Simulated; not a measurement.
# Ba2N: energy and stress against strain, part 2 of 2

Aim: for Ba2N, strain the cell along the Voigt pattern (0, 1, 0, 0, 0, 0).

DFT PBEsol, scalar-relativistic, plane waves, PAW.

**9. ε = -0.0150**

The input, input.yaml:

```yaml
crystal:
  lattice:
    - [1.9953990947, 1.1347635414, 7.35967]
    - [-1.9953990947, 1.1347635414, 7.35967]
    - [0.0, -2.2695270828, 7.35967]
  atoms:
    - { symbol: Ba, position: [0.2669, 0.2669, 0.2669] }
    - { symbol: Ba, position: [0.7331, 0.7331, 0.7331] }
    - { symbol: "N", position: [0.0, 0.0, 0.0] }
basis:
  ecutwfc: 420
kpoints:
  mp_grid: { grid: [12, 12, 12] }
hamiltonian:
  xc: pbesol
scf:
  occupations: { method: gaussian, width: 0.15 }
output:
  forces: true
  stress: true
  eigenvalues: true
  write_density: true
  write_potential: true
  elf: true
  volumetric_format: npy
```

On the command line:

```bash
$ dft run input.yaml --threads 1 --pin off --max-ram 2560MiB --backend cpu --events-out ev --progress --plain --runs-dir out
```

Log:

```text
Warning: RAYON_NUM_THREADS=1 ignored (pool sized by the plan → 1); use --threads N
basis.fft_grid_basis auto: the FFT boxes are laid along the combinations [[1, -1, 0], [0, 1, 0], [0, -1, 1]] of the cell's own vectors, 3.991, 7.709 and 3.946 Å long. The dense box has 27×54×27 points. Along the cell's own vectors, as sized, it would have 54×54×54, 4.00 times as many. Of the 4 symmetry operations that the crystal satisfies within crystal.symmetry.tolerance (time reversal apart; of a slab, those that keep its plane) the dense box along the cell's own vectors carries 4, and the one as laid loses 2 of those. basis.fft_grid_basis: typed keeps the cell's own vectors: state it where this run's energies or levels are differenced outside the engine with another run's, or held beside a run that keeps those vectors. Those combinations have planes normal to reciprocal vector 3, as the cell's own vectors have. Each planar average written beside output.write_density, output.write_potential has a row for each plane of the box: 27. The volumetric files lie along those combinations, not along the cell's own vectors: a cube or XSF file states them, and fields.json those of NumPy files.
Engine: dft, aarch64-unknown-linux-gnu
Pseudopotentials: kind: paw
Pseudopotential: Ba, paw, valence charge 10, recommended cutoff 420 eV (normal), Ba.paw
Pseudopotential: N, paw, valence charge 5, recommended cutoff 420 eV (normal), N.paw
Functional definition: PBEsol
  exchange = pbesol_x
  correlation = pbesol_c
Crystal: 3 atoms, lattice volume = 99.987 Å³
Basis set: ecut = 420 eV, 1979 PW (Γ), FFT grids on a1−a2, a2, −a2+a3, exchange–correlation on 54×108×54 points (8 copies of the dense FFT grid, shifted against one another)
Bands: 17, of which v1, the nominal top of the filled ones, is band 13 counted from 1 (12 counted from 0)
Symmetry: 4 space group operations
Space group: C2/m (ITA 12), of the structure as read, at distance tolerance 4.6e-5 Å
k-points: 476 of 1728
Non-local potential: Ba, projectors of the file, l = 0: 3, l = 1: 2, l = 2: 2, l = 3: 2
Non-local potential: N, projectors of the file, l = 0: 2, l = 1: 2, l = 2: 1
PAW form: soft (Blöchl's): semilocal exchange-correlation on the pseudo side does not see the compensation charge
PAW frozen core: Ba, regenerated for the run's functional, and the local potential with it (the file was generated under x = pbe(κ = 0.804, μ = 0.2195149727645171), c = pbe(β = 0.06672455060314922))
PAW frozen core: N, regenerated for the run's functional, and the local potential with it (the file was generated under x = pbe(κ = 0.804, μ = 0.2195149727645171), c = pbe(β = 0.06672455060314922))
PAW one-centre angular grid: Ba, 194 points (default); XC on 64 Gauss nodes
PAW one-centre angular grid: N, 110 points (default); XC on 64 Gauss nodes
Initial density: superposition of atomic densities (neutral atoms: chi_scale 0, normalization atom), corrected by the library's trained network
Initial wavefunctions: pseudopotential atomic-orbital guess
Functional: x = pbesol(κ = 0.804, μ = 0.12345679012345678), c = pbesol(β = 0.046)
SCF iter   1: F=—  HF=-12105.345939 eV  |F-HF|=—  |Δ(HF+E_count)|=         —  Δρ=1.33e-2  dr2=2.87e-1  ethr=1.77e-3  ⟨swp⟩=6.6  Hψ=48326  notcnv=0
preconditioner: auto → Kerker (q_TF=auto, 2.165 Å⁻¹)  [metal: Δε(μ)=0.003 eV  Ē_g=10.934 eV  σ=0.150 eV  W_gap=0.01  n_scr=20 (ndim 8)  ℏωp=17.0 eV  f_vac=0.000  D(μ)=2.21/eV (n_scr^D=16)]
SCF iter   2: F=—  HF=-12105.306695 eV  |F-HF|=—  |Δ(HF+E_count)|=   3.92e-2  Δρ=5.96e-3  dr2=3.21e-2  ethr=1.15e-3  ⟨swp⟩=2.1  Hψ=15762  notcnv=0  defer=13
SCF iter   3: F=—  HF=-12105.301169 eV  |F-HF|=—  |Δ(HF+E_count)|=   5.53e-3  Δρ=1.21e-3  dr2=2.00e-3  ethr=1.28e-4  ⟨swp⟩=2.0  Hψ=9891  notcnv=0  defer=13
SCF iter   4: F=—  HF=-12105.301159 eV  |F-HF|=—  |Δ(HF+E_count)|=   1.03e-5  Δρ=2.67e-4  dr2=1.58e-4  ethr=7.99e-6  ⟨swp⟩=2.6  Hψ=12717  notcnv=0  defer=13
SCF iter   5: F=—  HF=-12105.301167 eV  |F-HF|=—  |Δ(HF+E_count)|=   7.75e-6  Δρ=8.06e-5  dr2=8.67e-6  ethr=6.33e-7  ⟨swp⟩=2.0  Hψ=9473  notcnv=0  defer=13
SCF iter   6: F=—  HF=-12105.301175 eV  |F-HF|=—  |Δ(HF+E_count)|=   8.41e-6  Δρ=2.47e-5  dr2=1.19e-6  ethr=3.47e-8  ⟨swp⟩=2.9  Hψ=14009  notcnv=0  defer=13
SCF iter   7: F=-12105.301175 eV  HF=-12105.301175 eV  |F-HF|=2.23e-8  |Δ(HF+E_count)|=   4.25e-8  Δρ=5.12e-6  dr2=6.49e-8  ethr=4.00e-10  ⟨swp⟩=7.8  Hψ=57859  notcnv=0
SCF 1 converged in 7 iterations: F = -12105.301175 eV  dr2 = 6.49e-8
SCF converged after 7 iterations
Free energy (F): -12105.301175 eV
Harris-Foulkes:  -12105.301175 eV  (|F-HF|=2.23e-8)
Internal energy: -12105.277118 eV  (E = F + TS)
E sigma→0 (E₀):  -12105.289147 eV
Entropy (-TS):   -0.024057 eV (-8.019 meV/atom)
Fermi energy:    8.191087 eV
--- Per-component energies (eV) ---
  E_band       = -101.460239
  E_kinetic    = 466.443188
  E_local      = -1190.462033  (includes V_loc(G=0)·N_el)
  E_nonlocal   = 163.385520
  E_hartree    = 449.689401
  E_xc         = -393.658673
  E_vxc        = -347.884207  (∫ρ·V_xc dr)
  E_paw        = -10402.919493  (= ΣΔE_a)
  E_vpaw       = -92.317067  (= ΣTr[D̂ρ^β])
  E_aug_tail   = 0.000082  (compensation charges beyond the density's cutoff)
  E_ewald      = -1198.086076
  E_core_change = 0.330965  (= ΣΔE_core)
  E_smearing   = -0.024057  (= −TS)
  E_closure    = 0.000000  (closes the sum)
  Σ components = -12105.301175   (vs F -12105.301175, Δ=0.00e0)
--- Forces (eV/Å), atoms counted from 1 ---
  atom   1  Ba     0.00000000    -0.00961751     0.02132461
  atom   2  Ba    -0.00000000     0.00961751    -0.02132461
  atom   3  N     -0.00000000     0.00000000    -0.00000000
  max |Σ_I F_I| component: 1.73e-18 eV/Å
--- Stress (GPa, compression-positive) ---
       -0.780086      -0.000000       0.000000
       -0.000000      -0.339077       0.053944
        0.000000       0.053944       0.386999
  P = ⅓ Tr σ = -0.2441 GPa (-2.441 kbar)
--- Band table (eV; the first three rows and the last of 476) ---
  k-point 0: bands = ["-19.8757", "-19.6734", "-6.4847", "-4.6079", "-4.5916", "-4.5251", "-4.4783", "-4.4610", "-2.8262", "5.2716", "6.0489", "6.1120", "6.6819", "9.9126", "10.1622", "10.5630", "10.7336"]
  k-point 1: bands = ["-19.8634", "-19.6674", "-6.4707", "-4.7162", "-4.6432", "-4.5776", "-4.4973", "-4.4832", "-2.7697", "5.4006", "5.9308", "6.0885", "7.0065", "9.8427", "10.0245", "10.6338", "10.6704"]
  k-point 2: bands = ["-19.8288", "-19.6511", "-6.4459", "-4.9991", "-4.7882", "-4.7278", "-4.5070", "-4.5003", "-2.6861", "5.6222", "5.9151", "6.1869", "7.4684", "9.3553", "10.1711", "10.4759", "10.9594"]
  k-point 475: bands = ["-19.8705", "-19.6791", "-6.4255", "-4.6592", "-4.6030", "-4.5867", "-4.4835", "-4.4664", "-2.7565", "5.1769", "6.0555", "6.1178", "7.4887", "8.6330", "10.3460", "10.6325", "10.8137"]
```

Wall time 67 s (1 thread of Arm Neoverse V1, shared host); peak memory 0.83 GiB.

The maps below are laid out on this run's own conventional cell (a, b, c = 6.809, 3.991, 7.702 Å).

Density in a lattice plane of the grid's cell (edges 6.81 and 7.70 Å, at 0.000 of the third edge), which holds Ba and N.

Ten even steps from ' ' (0.02 e/Å³) to '@' (3.46 e/Å³):
```
%%++::      ......                    ..==##
::..    ..::------..                    ..::
      ..----::::--::                        
    ..::--..  ::--::                        
    ..----::::----..                        
      ::------::..                          
        ......                              
                                            
                                            
                                            
                                            
                                            
                                ......      
                            ..::------::    
                          ..----::::----..  
                          ::--::  ..--::..  
                          ::--::::----..    
::::..                    ..------::..    ..
%%##==..                    ......      ::++
@@@@==..                              ..==@@
```
Columns run along the first of these edges and rows up along the second, over one cell in 22 and 20 even steps from the bottom left corner. Atoms in the plane (fractional): Ba at (0.73, 0.20), Ba at (0.27, 0.80), N at (0.00, 0.00).

ELF in the same plane.

Values, 12 rows by 10 columns:
```
0.82 0.44 0.58 0.88 0.75 0.09 0.05 0.08 0.47 0.81
0.42 0.38 0.61 0.08 0.87 0.17 0.03 0.05 0.18 0.52
0.07 0.76 0.48 0.47 0.84 0.08 0.03 0.03 0.05 0.14
0.07 0.59 0.82 0.77 0.29 0.08 0.08 0.06 0.08 0.11
0.12 0.10 0.15 0.11 0.16 0.42 0.38 0.31 0.35 0.34
0.30 0.23 0.21 0.35 0.58 0.68 0.58 0.35 0.21 0.23
0.12 0.34 0.35 0.31 0.38 0.42 0.16 0.11 0.15 0.10
0.07 0.11 0.08 0.06 0.08 0.08 0.29 0.77 0.82 0.59
0.07 0.14 0.05 0.03 0.03 0.08 0.84 0.47 0.48 0.76
0.42 0.52 0.18 0.05 0.03 0.17 0.87 0.08 0.61 0.38
0.82 0.81 0.47 0.08 0.05 0.09 0.75 0.88 0.58 0.44
0.01 0.82 0.24 0.15 0.11 0.04 0.11 0.15 0.24 0.82
```
Columns run along the first of these edges and rows up along the second, over one cell in 10 and 12 even steps from the bottom left corner. Atoms in the plane (fractional): Ba at (0.73, 0.20), Ba at (0.27, 0.80), N at (0.00, 0.00).

Both are smooth fields of the valence electrons: close to the nuclei they are not physical.

Outside the cores ELF peaks at 0.83 in the shell around N, 0.7 Å from N; 0.68 between the atoms, 3.2 Å from Ba.

**10. Point ε = 0.0100**

The input, input.yaml:

```yaml
crystal:
  lattice:
    - [1.9953990947, 1.1635646465, 7.35967]
    - [-1.9953990947, 1.1635646465, 7.35967]
    - [0.0, -2.327129293, 7.35967]
  atoms:
    - { symbol: Ba, position: [0.2669, 0.2669, 0.2669] }
    - { symbol: Ba, position: [0.7331, 0.7331, 0.7331] }
    - { symbol: "N", position: [0.0, 0.0, 0.0] }
basis:
  ecutwfc: 420
kpoints:
  mp_grid: { grid: [12, 12, 12] }
hamiltonian:
  xc: pbesol
scf:
  occupations: { method: gaussian, width: 0.15 }
output:
  forces: true
  stress: true
  eigenvalues: true
```

On the command line:

```bash
$ dft run input.yaml --threads 1 --pin off --max-ram 2560MiB --backend cpu --events-out ev --progress --plain --runs-dir out
```

Log, cut to the lines that bear on the results:

```text
[...]
SCF converged after 7 iterations
Free energy (F): -12105.285747 eV
[...]
E sigma→0 (E₀):  -12105.273633 eV
Entropy (-TS):   -0.024227 eV (-8.076 meV/atom)
Fermi energy:    7.952741 eV
[...]
--- Forces (eV/Å), atoms counted from 1 ---
  atom   1  Ba    -0.00000000     0.00974803     0.10958683
  atom   2  Ba     0.00000000    -0.00974803    -0.10958683
  atom   3  N      0.00000000     0.00000000     0.00000000
[...]
--- Stress (GPa, compression-positive) ---
       -1.303167       0.000000       0.000000
        0.000000      -1.588460      -0.050769
        0.000000      -0.050769      -0.059224
  P = ⅓ Tr σ = -0.9836 GPa (-9.836 kbar)
--- Band table (eV; the first three rows and the last of 476) ---
  k-point 0: bands = ["-20.1485", "-19.9588", "-6.6538", "-4.9290", "-4.9177", "-4.8246", "-4.7968", "-4.7863", "-3.1324", "5.0841", "5.8589", "5.8991", "6.4165", "9.7299", "9.9061", "10.2959", "10.4021"]
[...]
```

It took 50 s on 1 thread of Arm Neoverse V1, shared host; peak memory 0.85 GiB.

**11. ε = -0.0050**

input.yaml: that of step 10 with these lines changed.

```diff
@@ -2,5 +2,5 @@
   lattice:
-    - [1.9953990947, 1.1635646465, 7.35967]
-    - [-1.9953990947, 1.1635646465, 7.35967]
-    - [0.0, -2.327129293, 7.35967]
+    - [1.9953990947, 1.1462839835, 7.35967]
+    - [-1.9953990947, 1.1462839835, 7.35967]
+    - [0.0, -2.2925679669, 7.35967]
   atoms:
```

On the command line:

```bash
$ dft run input.yaml --threads 1 --pin off --max-ram 2560MiB --backend cpu --events-out ev --progress --plain --runs-dir out
```

Log, cut to the lines that bear on the results:

```text
Warning: RAYON_NUM_THREADS=1 ignored (pool sized by the plan → 1); use --threads N
[...]
[... 4 set-up lines as earlier in the session ...]
[...]
Crystal: 3 atoms, lattice volume = 101.002 Å³
Basis set: ecut = 420 eV, 1987 PW (Γ), FFT grids on a1−a3, a2−a3, a3, exchange–correlation on 54×54×108 points (8 copies of the dense FFT grid, shifted against one another)
Bands: 17, of which v1, the nominal top of the filled ones, is band 13 counted from 1 (12 counted from 0)
[... 2 set-up lines as earlier in the session ...]
k-points: 476 of 1728
[...]
SCF iter   1: F=—  HF=-12105.341003 eV  |F-HF|=—  |Δ(HF+E_count)|=         —  Δρ=1.31e-2  dr2=2.82e-1  ethr=1.77e-3  ⟨swp⟩=6.6  Hψ=48326  notcnv=0
[...]
SCF iter   7: F=-12105.297393 eV  HF=-12105.297393 eV  |F-HF|=3.41e-9  |Δ(HF+E_count)|=   7.44e-8  Δρ=5.01e-6  dr2=4.04e-8  ethr=4.00e-10  ⟨swp⟩=6.5  Hψ=43636  notcnv=0
[...]
SCF converged after 7 iterations
Free energy (F): -12105.297393 eV
[...]
E sigma→0 (E₀):  -12105.285310 eV
Entropy (-TS):   -0.024166 eV (-8.055 meV/atom)
Fermi energy:    8.094826 eV
[...]
--- Forces (eV/Å), atoms counted from 1 ---
  atom   1  Ba     0.00000000    -0.00388754     0.05763491
  atom   2  Ba    -0.00000000     0.00388754    -0.05763491
  atom   3  N     -0.00000000     0.00000000     0.00000000
[...]
--- Stress (GPa, compression-positive) ---
       -0.999448      -0.000000       0.000000
       -0.000000      -0.854368       0.021063
        0.000000       0.021063       0.201226
  P = ⅓ Tr σ = -0.5509 GPa (-5.509 kbar)
--- Band table (eV; the first three rows and the last of 476) ---
  k-point 0: bands = ["-19.9854", "-19.7883", "-6.5522", "-4.7333", "-4.7278", "-4.6453", "-4.6030", "-4.5974", "-2.9516", "5.1952", "5.9880", "6.0086", "6.5740", "9.8387", "10.0582", "10.4992", "10.5545"]
[...]
```

Run time: 47 s. Hardware: 1 thread of Arm Neoverse V1, shared host; peak memory 0.84 GiB.

**12. Point ε = 0.0175**

input.yaml: that of step 11 with these lines changed.

```diff
@@ -2,5 +2,5 @@
   lattice:
-    - [1.9953990947, 1.1462839835, 7.35967]
-    - [-1.9953990947, 1.1462839835, 7.35967]
-    - [0.0, -2.2925679669, 7.35967]
+    - [1.9953990947, 1.1722049781, 7.35967]
+    - [-1.9953990947, 1.1722049781, 7.35967]
+    - [0.0, -2.3444099561, 7.35967]
   atoms:
@@ -21 +21,5 @@
   eigenvalues: true
+  write_density: true
+  write_potential: true
+  elf: true
+  volumetric_format: npy
```

On the command line:

```bash
$ dft run input.yaml --threads 1 --pin off --max-ram 2560MiB --backend cpu --events-out ev --progress --plain --runs-dir out
```

Log, cut to the lines that bear on the results:

```text
[...]
SCF converged after 7 iterations
Free energy (F): -12105.277355 eV
[...]
E sigma→0 (E₀):  -12105.265259 eV
Entropy (-TS):   -0.024193 eV (-8.064 meV/atom)
Fermi energy:    7.882692 eV
[...]
--- Forces (eV/Å), atoms counted from 1 ---
  atom   1  Ba     0.00000000     0.01872572     0.13453864
  atom   2  Ba    -0.00000000    -0.01872572    -0.13453864
  atom   3  N      0.00000000     0.00000000    -0.00000000
[...]
--- Stress (GPa, compression-positive) ---
       -1.444498      -0.000000       0.000000
       -0.000000      -1.940143      -0.095970
        0.000000      -0.095970      -0.181826
  P = ⅓ Tr σ = -1.1888 GPa (-11.888 kbar)
--- Band table (eV; the first three rows and the last of 476) ---
  k-point 0: bands = ["-20.2293", "-20.0432", "-6.7047", "-5.0282", "-5.0082", "-4.9141", "-4.8937", "-4.8763", "-3.2197", "5.0302", "5.7864", "5.8558", "6.3396", "9.6763", "9.8316", "10.1709", "10.3530"]
[...]
```

It took 68 s on 1 thread of Arm Neoverse V1, shared host; peak memory 0.85 GiB.

The maps below are laid out on this run's own conventional cell (a, b, c = 7.033, 3.991, 7.724 Å).

Density in a lattice plane of the grid's cell (edges 7.03 and 7.72 Å, at 0.000 of the third edge), which holds Ba and N.

Ten even steps from '0' (0.02 e/Å³) to '9' (3.45 e/Å³):
```
8410001110000000000137
2100123331000000000012
0001332332000000000000
0002310242000000000000
0013322331000000000000
0002333210000000000000
0000111000000000000000
0000000000000000000000
0000000000000000000000
0000000000000000000000
0000000000000000000000
0000000000000000000000
0000000000000000111000
0000000000000012333200
0000000000000133223310
0000000000000242013200
0000000000000233233100
2210000000000133321001
8731000000000011100014
9831000000000000000138
```
Columns run along the first of these edges and rows up along the second, over one cell in 22 and 20 even steps from the bottom left corner. Atoms in the plane (fractional): Ba at (0.27, 0.80), Ba at (0.73, 0.20), N at (0.00, 0.00).

ELF in the same plane.

Ten even steps from '0' (0.02) to '9' (0.89):
```
6884147874100000026897
9731699998400000125789
6216961389610000013577
1149600199610000001233
0279722798400000000011
0279999984100000000000
0147888631011100001110
0012221101234322223331
2100000124666655444443
3322223456777654322223
2344444556666421000001
0133322223432101122210
0011100001110136888741
0000000000001489999972
0110000000004897227972
1332100000016991006941
6775310000016983169612
9987521000004899996137
6798620000001478741488
0598311110000011113895
```
Columns run along the first of these edges and rows up along the second, over one cell in 22 and 20 even steps from the bottom left corner. Atoms in the plane (fractional): Ba at (0.27, 0.80), Ba at (0.73, 0.20), N at (0.00, 0.00).

Both are smooth fields of the valence electrons: close to the nuclei they are not physical.

Outside the cores ELF peaks at 0.83 in the shell around N, 0.7 Å from N; 0.70 between the atoms, 3.2 Å from Ba.

**13. Results of the scan**

All points in order; energies are free energies above the reference cell:

```
      ε  ΔE (meV/atom)  stress on the pattern (GPa)  pressure (GPa)
-0.0200           -2.5                         0.07            -0.1
-0.0150           -2.3                         0.34            -0.2
-0.0100           -1.8                         0.60            -0.4
-0.0050           -1.0                         0.85            -0.6
 0.0000            0.0                         1.10            -0.7
 0.0050            1.3                         1.35            -0.8
 0.0100            2.8                         1.59            -1.0
 0.0150            4.6                         1.82            -1.1
 0.0175            5.6                         1.94            -1.2
 0.0200            6.7                         2.06            -1.3
```

**14. What came out**

The summary covers parts 1 to 2.

```
                                  quantity   value
slope of the stress at ε = 0, over ±0.0050  49 GPa
```

From the stress slope, C22 is about 49 GPa with the ions clamped; letting the atoms relax could not make it stiffer. The energy drops below the reference, by 2.5 meV/atom at ε = -0.0200; the cell was taken as given and not relaxed at this level. The final runs have no spin polarisation, so a magnetic state may lie lower.
